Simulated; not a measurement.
# C6H12O: single points with varied inputs, part 2 of 2

Gaussian basis; the settings change from run to run. Earlier steps stand in the parts before.

## Step 6: r2SCAN/def2-TZVP

Options: coordinates scaled by 1.12, a grid of angular degree 47, D4 dispersion.

File in.yaml:

```yaml
crystal:
  periodic: [false, false, false]
  atoms:
    - {symbol: C, position_ang: [-0.349200, -2.899268, 1.454609]}
    - {symbol: C, position_ang: [-0.053786, -1.665801, 0.322055]}
    - {symbol: C, position_ang: [-1.001126, -0.278305, 0.603024]}
    - {symbol: C, position_ang: [-0.707144, 0.969602, -0.510748]}
    - {symbol: C, position_ang: [0.782004, 1.751511, -0.307143]}
    - {symbol: C, position_ang: [1.283339, 2.735957, -1.580688]}
    - {symbol: O, position_ang: [1.523136, 1.607660, 0.813265]}
    - {symbol: H, position_ang: [0.334393, -3.888813, 1.230619]}
    - {symbol: H, position_ang: [-1.524224, -3.246108, 1.436355]}
    - {symbol: H, position_ang: [-0.093484, -2.519734, 2.590427]}
    - {symbol: H, position_ang: [-0.276909, -2.083775, -0.811521]}
    - {symbol: H, position_ang: [1.131178, -1.355083, 0.353589]}
    - {symbol: H, position_ang: [-2.188949, -0.582136, 0.562500]}
    - {symbol: H, position_ang: [-0.779359, 0.141083, 1.732852]}
    - {symbol: H, position_ang: [-0.786852, 0.567401, -1.668752]}
    - {symbol: H, position_ang: [-1.561754, 1.849733, -0.419045]}
    - {symbol: H, position_ang: [0.363214, 3.430313, -1.992171]}
    - {symbol: H, position_ang: [2.219514, 3.434323, -1.231054]}
    - {symbol: H, position_ang: [1.639308, 2.026512, -2.515005]}
basis:
  gaussian: {orbitals: def2-TZVP, final_grid: {core_spheres: 20, valence_spheres: 16, degree: 47}}
hamiltonian: {xc: {name: r2SCAN}, dispersion: d4}
output: {forces: true}
```

On the command line:

```console
> dft run in.yaml --threads 2 --pin off --events-out ev --progress --plain --max-ram 32768MiB --backend cuda --devices 0, --max-vram 18GiB
```

The program printed:

```text
Functional definition: r2SCAN
  name "r2SCAN"
  cite "Furness, Kaplan, Ning, Perdew & Sun, J. Phys. Chem. Lett. 11, 8208 (2020) doi:10.1021/acs.jpclett.0c02405"
  cite "Furness, Kaplan, Ning, Perdew & Sun, J. Phys. Chem. Lett. 11, 9248 (2020) doi:10.1021/acs.jpclett.0c03077"
  parent r2scan
  parameter k0 = 0.174
  parameter k1 = 0.065
  parameter a1 = 4.9479
  exchange = r2scan_x(k0 = k0, k1 = k1, a1 = a1)
  correlation = r2scan_c
1759 factors; their error is unknown
mean field evaluation 1: about -8443.7800 eV, gradient 7.8e1 eV
mean field evaluation 2: about -8410.9078 eV, gradient 1.4e2 eV
mean field evaluation 4: about -8458.0897 eV, gradient 6.8e0 eV
mean field evaluation 8: about -8458.2146 eV, gradient 4.0e-1 eV
mean field evaluation 16: about -8458.1569 eV, gradient 2.1e-3 eV
mean field -8458.15688688 eV, -310.8315324482 hartree, gradient 3.4e-5 eV, S^2 0.000000; 0 other end points of the search recorded, 0 dependent functions left out
the calculation of the forces begins
reference -8458.15690307 eV, -310.8315330431 hartree; 28, 28 occupied and 261, 261 virtual orbitals, 1759 factors
Total energy: -8458.25383857 eV, -310.8350953573 hartree
Atom 0 at    -0.349200    -2.899268     1.454609 Å, force    -0.154978    -0.028631     0.229991 eV/Å
Atom 1 at    -0.053786    -1.665801     0.322055 Å, force     0.232842     0.078321    -0.265678 eV/Å
Atom 2 at    -1.001126    -0.278305     0.603024 Å, force    -0.028527    -0.024166     0.394708 eV/Å
Atom 3 at    -0.707144     0.969602    -0.510748 Å, force    -0.075782     0.200077    -0.228584 eV/Å
Atom 4 at     0.782004     1.751511    -0.307143 Å, force     2.392250    -0.523868     3.699165 eV/Å
Atom 5 at     1.283339     2.735957    -1.580688 Å, force     0.086421    -0.082414    -0.085567 eV/Å
Atom 6 at     1.523136     1.607660     0.813265 Å, force    -4.444408     0.854865    -6.734423 eV/Å
Atom 7 at     0.334393    -3.888813     1.230619 Å, force    -1.686843     2.588077     0.457750 eV/Å
Atom 8 at    -1.524224    -3.246108     1.436355 Å, force     2.960113     0.944634    -0.028339 eV/Å
Atom 9 at    -0.093484    -2.519734     2.590427 Å, force    -0.622513    -0.872625    -2.927042 eV/Å
Atom 10 at    -0.276909    -2.083775    -0.811521 Å, force     0.456205     1.026043     2.876090 eV/Å
Atom 11 at     1.131178    -1.355083     0.353589 Å, force    -3.022687    -0.732221     0.026630 eV/Å
Atom 12 at    -2.188949    -0.582136     0.562500 Å, force     2.994097     0.780884    -0.039538 eV/Å
Atom 13 at    -0.779359     0.141083     1.732852 Å, force    -0.450220    -1.023494    -2.921052 eV/Å
Atom 14 at    -0.786852     0.567401    -1.668752 Å, force     0.319598     0.958709     2.896209 eV/Å
Atom 15 at    -1.561754     1.849733    -0.419045 Å, force     2.137652    -2.172933    -0.107920 eV/Å
Atom 16 at     0.363214     3.430313    -1.992171 Å, force     2.256240    -1.805656     1.141872 eV/Å
Atom 17 at     2.219514     3.434323    -1.231054 Å, force    -2.438079    -1.860557    -0.797267 eV/Å
Atom 18 at     1.639308     2.026512    -2.515005 Å, force    -0.911381     1.694956     2.412996 eV/Å
Dipole moment:    -0.344918     0.045148    -0.508580 e Å
```

Wall time 12 s (1 × H100 (card shared with other runs) with 2 threads of AMD EPYC 7R13, shared host); peak host memory 0.88 GiB.

Largest force 8.114 eV/Å, dipole 2.96 D.

## Step 7: B3LYP/cc-pVDZ

Set apart from the defaults: D3(BJ) with three-body dispersion, high accuracy.

File in.yaml:

```yaml
crystal:
  periodic: [false, false, false]
  atoms:
    - {symbol: C, position_ang: [-0.311786, -2.588632, 1.298758]}
    - {symbol: C, position_ang: [-0.048023, -1.487322, 0.287549]}
    - {symbol: C, position_ang: [-0.893863, -0.248487, 0.538414]}
    - {symbol: C, position_ang: [-0.631378, 0.865716, -0.456025]}
    - {symbol: C, position_ang: [0.698218, 1.563849, -0.274235]}
    - {symbol: C, position_ang: [1.145838, 2.442819, -1.411329]}
    - {symbol: O, position_ang: [1.359943, 1.435411, 0.726129]}
    - {symbol: H, position_ang: [0.298565, -3.472154, 1.098767]}
    - {symbol: H, position_ang: [-1.360914, -2.898311, 1.282460]}
    - {symbol: H, position_ang: [-0.083468, -2.249763, 2.312881]}
    - {symbol: H, position_ang: [-0.247240, -1.860513, -0.724572]}
    - {symbol: H, position_ang: [1.009980, -1.209895, 0.315705]}
    - {symbol: H, position_ang: [-1.954419, -0.519765, 0.502232]}
    - {symbol: H, position_ang: [-0.695856, 0.125967, 1.547189]}
    - {symbol: H, position_ang: [-0.702546, 0.506608, -1.489957]}
    - {symbol: H, position_ang: [-1.394424, 1.651547, -0.374147]}
    - {symbol: H, position_ang: [0.324298, 3.062780, -1.778725]}
    - {symbol: H, position_ang: [1.981709, 3.066360, -1.099156]}
    - {symbol: H, position_ang: [1.463668, 1.809385, -2.245540]}
basis:
  gaussian: {orbitals: cc-pVDZ}
hamiltonian: {xc: {name: B3LYP}, dispersion: d3bjatm}
accuracy: high
output: {forces: true}
```

On the command line:

```console
> dft run in.yaml --threads 2 --pin off --events-out ev --progress --plain --max-ram 32768MiB --backend cpu
```

The program printed (excerpt; [...] marks lines left out):

```text
Functional definition: B3LYP
  name "B3LYP"
  cite "Stephens, Devlin, Chabalowski & Frisch, J. Phys. Chem. 98, 11623 (1994) doi:10.1021/j100096a001"
  cite "Becke, Phys. Rev. A 38, 3098 (1988) doi:10.1103/PhysRevA.38.3098"
  cite "Lee, Yang & Parr, Phys. Rev. B 37, 785 (1988) doi:10.1103/PhysRevB.37.785"
  cite "Vosko, Wilk & Nusair, Can. J. Phys. 58, 1200 (1980) doi:10.1139/p80-159"
[...]
3967 factors; integrals over basis functions are off by at most 1.9e-8 eV
[...]
mean field -8465.67176376 eV, -311.1076990799 hartree, gradient 4.7e-8 eV, S^2 0.000000; 0 other end points of the search recorded, 0 dependent functions left out
[...]
reference -8465.67181781 eV, -311.1077010662 hartree; 28, 28 occupied and 130, 130 virtual orbitals, 3967 factors
Total energy: -8466.35284362 eV, -311.1327283028 hartree
[...]
Atom 9 at    -0.083468    -2.249763     2.312881 Å, force     0.059194     0.091098     0.310287 eV/Å
Atom 10 at    -0.247240    -1.860513    -0.724572 Å, force    -0.048551    -0.103371    -0.289641 eV/Å
Atom 11 at     1.009980    -1.209895     0.315705 Å, force     0.291301     0.080969     0.004529 eV/Å
Atom 12 at    -1.954419    -0.519765     0.502232 Å, force    -0.283359    -0.074299    -0.006818 eV/Å
Atom 13 at    -0.695856     0.125967     1.547189 Å, force     0.062217     0.107391     0.266816 eV/Å
Atom 14 at    -0.702546     0.506608    -1.489957 Å, force    -0.037006    -0.093305    -0.276626 eV/Å
Atom 15 at    -1.394424     1.651547    -0.374147 Å, force    -0.205235     0.198997     0.014951 eV/Å
Atom 16 at     0.324298     3.062780    -1.778725 Å, force    -0.229319     0.184410    -0.120114 eV/Å
Atom 17 at     1.981709     3.066360    -1.099156 Å, force     0.249324     0.177697     0.087883 eV/Å
Atom 18 at     1.463668     1.809385    -2.245540 Å, force     0.092396    -0.174926    -0.252601 eV/Å
Dipole moment:    -0.278169     0.061656    -0.429490 e Å
```

It took 17 s on 2 threads of AMD EPYC 7R13, shared host; peak memory 0.97 GiB.

Largest force 0.882 eV/Å, dipole 2.48 D.

## Step 8: wB97/cc-pVTZ-DK

Options: charge +1, multiplicity 2, restricted open-shell orbitals.

Edit in.yaml of step 7 so:

```diff
@@ -23,5 +23,6 @@
 basis:
-  gaussian: {orbitals: cc-pVDZ}
-hamiltonian: {xc: {name: B3LYP}, dispersion: d3bjatm}
-accuracy: high
+  gaussian: {orbitals: cc-pVTZ-DK}
+total_charge: 1
+magnetization: {spin_polarized: false, initial_magnetization: 1}
+hamiltonian: {xc: {name: wB97}}
 output: {forces: true}
```

On the command line:

```console
> dft run in.yaml --threads 2 --pin off --events-out ev --progress --plain --max-ram 32768MiB --backend cuda --devices 0, --max-vram 18GiB
```

The program printed (excerpt; [...] marks lines left out):

```text
Functional definition: wB97
  name "wB97"
  cite "Chai & Head-Gordon, J. Chem. Phys. 128, 084106 (2008) doi:10.1063/1.2834918"
  cite "Becke, J. Chem. Phys. 107, 8554 (1997) doi:10.1063/1.475007"
[...]
  # The coefficients of nought are those of the uniform gas.
[...]
      + integral(e_c_pw_opposite_spin*poly(b97_u_opposite, 1, cos1, cos2, cos3, cos4))
1877 factors; their error is unknown
627 factors; integrals over basis functions are off by at most 2.0e-5 eV
[...]
mean field -8461.24718995 eV, -310.9450989913 hartree, gradient 8.0e-5 eV, S^2 0.750000; 0 other end points of the search recorded, 0 dependent functions left out
[...]
reference -8461.24717779 eV, -310.9450985445 hartree; 28, 27 occupied and 350, 351 virtual orbitals, 1877 factors
Total energy: -8461.24717779 eV, -310.9450985445 hartree
Relativity: scalar
[...]
Atom 9 at    -0.083468    -2.249763     2.312881 Å, force    -0.002731    -0.023095    -0.017497 eV/Å
Atom 10 at    -0.247240    -1.860513    -0.724572 Å, force     0.022067     0.028608     0.036859 eV/Å
Atom 11 at     1.009980    -1.209895     0.315705 Å, force     0.148902    -0.041310     0.008462 eV/Å
Atom 12 at    -1.954419    -0.519765     0.502232 Å, force     0.046154     0.161384    -0.115980 eV/Å
Atom 13 at    -0.695856     0.125967     1.547189 Å, force    -0.159845    -0.024561     0.072389 eV/Å
Atom 14 at    -0.702546     0.506608    -1.489957 Å, force     0.353310     0.178106    -0.017269 eV/Å
Atom 15 at    -1.394424     1.651547    -0.374147 Å, force     0.301177     0.273102     0.066548 eV/Å
Atom 16 at     0.324298     3.062780    -1.778725 Å, force    -0.149632    -0.177048     0.296936 eV/Å
Atom 17 at     1.981709     3.066360    -1.099156 Å, force    -0.007430     0.001306    -0.021247 eV/Å
Atom 18 at     1.463668     1.809385    -2.245540 Å, force    -0.036574    -0.233952     0.214157 eV/Å
Dipole moment:     0.107252     1.036075    -0.695817 e Å
```

It took 13 s on 1 × H100 (card shared with other runs) with 2 threads of AMD EPYC 7R13, shared host; peak host memory 1.1 GiB.

Largest force 1.258 eV/Å.

## Step 9: B2PLYP/x2c-TZVPPall

Set apart from the defaults: charge -1, multiplicity 2, the search for lower states set to full.

Edit in.yaml of step 8 so:

```diff
@@ -23,6 +23,7 @@
 basis:
-  gaussian: {orbitals: cc-pVTZ-DK}
-total_charge: 1
-magnetization: {spin_polarized: false, initial_magnetization: 1}
-hamiltonian: {xc: {name: wB97}}
+  gaussian: {orbitals: x2c-TZVPPall}
+total_charge: -1
+magnetization: {spin_polarized: true, initial_magnetization: 1}
+hamiltonian: {xc: {name: B2PLYP}}
+scf: {lower_state_search: full}
 output: {forces: true}
```

Launched as before.

The program printed (excerpt; [...] marks lines left out):

```text
Functional definition: B2PLYP
  name "B2PLYP"
  cite "Grimme, J. Chem. Phys. 124, 034108 (2006) doi:10.1063/1.2148954"
  cite "Becke, Phys. Rev. A 38, 3098 (1988) doi:10.1103/PhysRevA.38.3098"
  cite "Lee, Yang & Parr, Phys. Rev. B 37, 785 (1988) doi:10.1103/PhysRevB.37.785"
[...]
2261 factors; integrals over basis functions are off by at most 1.1e-3 eV
[...]
mean field -8451.72467393 eV, -310.5951529820 hartree, gradient 5.9e-6 eV, S^2 0.758521; 7 other end points of the search recorded, 0 dependent functions left out
7 core orbitals not correlated: weight in the atoms' cores, before any rotation towards them, 1.000 or more for the frozen orbitals, at most 0.000 for the correlated occupied ones
reference -8451.72488826 eV, -310.5951608585 hartree; 22, 21 occupied and 356, 357 virtual orbitals, 2261 factors
second order -42.22728436 eV of doubles, -0.00000000 eV of singles
[...]
Atom 9 at    -0.083468    -2.249763     2.312881 Å, force    -0.014084    -0.008676    -0.070548 eV/Å
Atom 10 at    -0.247240    -1.860513    -0.724572 Å, force    -0.028044     0.009540     0.045619 eV/Å
Atom 11 at     1.009980    -1.209895     0.315705 Å, force    -0.121680     0.109311     0.044602 eV/Å
Atom 12 at    -1.954419    -0.519765     0.502232 Å, force    -0.073691    -0.098159     0.027597 eV/Å
Atom 13 at    -0.695856     0.125967     1.547189 Å, force     0.095116     0.006516    -0.093267 eV/Å
Atom 14 at    -0.702546     0.506608    -1.489957 Å, force    -0.282167    -0.300501    -0.221704 eV/Å
Atom 15 at    -1.394424     1.651547    -0.374147 Å, force    -0.976798     0.105660     0.053874 eV/Å
Atom 16 at     0.324298     3.062780    -1.778725 Å, force    -0.170492     0.410684    -0.310215 eV/Å
Atom 17 at     1.981709     3.066360    -1.099156 Å, force     0.012808     0.055801     0.020458 eV/Å
Atom 18 at     1.463668     1.809385    -2.245540 Å, force     0.259424     0.080353    -0.702464 eV/Å
Dipole moment:    -0.511724    -0.946695    -0.021206 e Å
```

It took 40 s on 1 × H100 (card shared with other runs) with 2 threads of AMD EPYC 7R13, shared host; peak host memory 2.5 GiB.

Largest force 6.808 eV/Å, ⟨S²⟩ 0.759.

## Step 10: The runs in one table

```tsv
level	charge	multiplicity	geometry	functions	energy (eV)	time
PBE0/ANO-RCC-VTZP	0	1	shaken	378	-8458.931	7 s
B3LYP5/def2-TZVPD	0	1	relaxed	370	-8463.234	6 s
wB97M-V/def2-mTZVP	1	2	shaken	174	-8449.081	23 s
SVWN5/6-31G	0	1	relaxed	87	-8387.496	1.6 s
r2SCAN/def2-TZVP	0	1	scaled	289	-8458.254	12 s
B3LYP/cc-pVDZ	0	1	relaxed	158	-8466.353	17 s
wB97/cc-pVTZ-DK	1	2	relaxed	378	-8461.247	13 s
B2PLYP/x2c-TZVPPall	-1	2	relaxed	385	-8463.126	40 s
```

## Step 11: What came out

What follows sums up all 2 parts.

| quantity | value |
| --- | --- |
| runs | 8 |
| quickest | SVWN5/6-31G, 1.6 s |
| slowest | B2PLYP/x2c-TZVPPall, 40 s |
| spread of total energies, same state and geometry | 78.9 eV |
| dipole, same state and geometry | 2.48 to 2.72 D |

Run time spans a factor of 24, from SVWN5/6-31G to B2PLYP/x2c-TZVPPall. The jobs differ in tasks and options as well as level. Total energies at one charge and spin differ by 79 eV between levels, so only differences within one level mean anything. At the PBE0-D4/def2-TZVP geometry and in the same state, runs without warnings or point charges leave forces up to 2.95 eV/Å (SVWN5/6-31G), against 15.8 eV/Å where the atoms were moved.
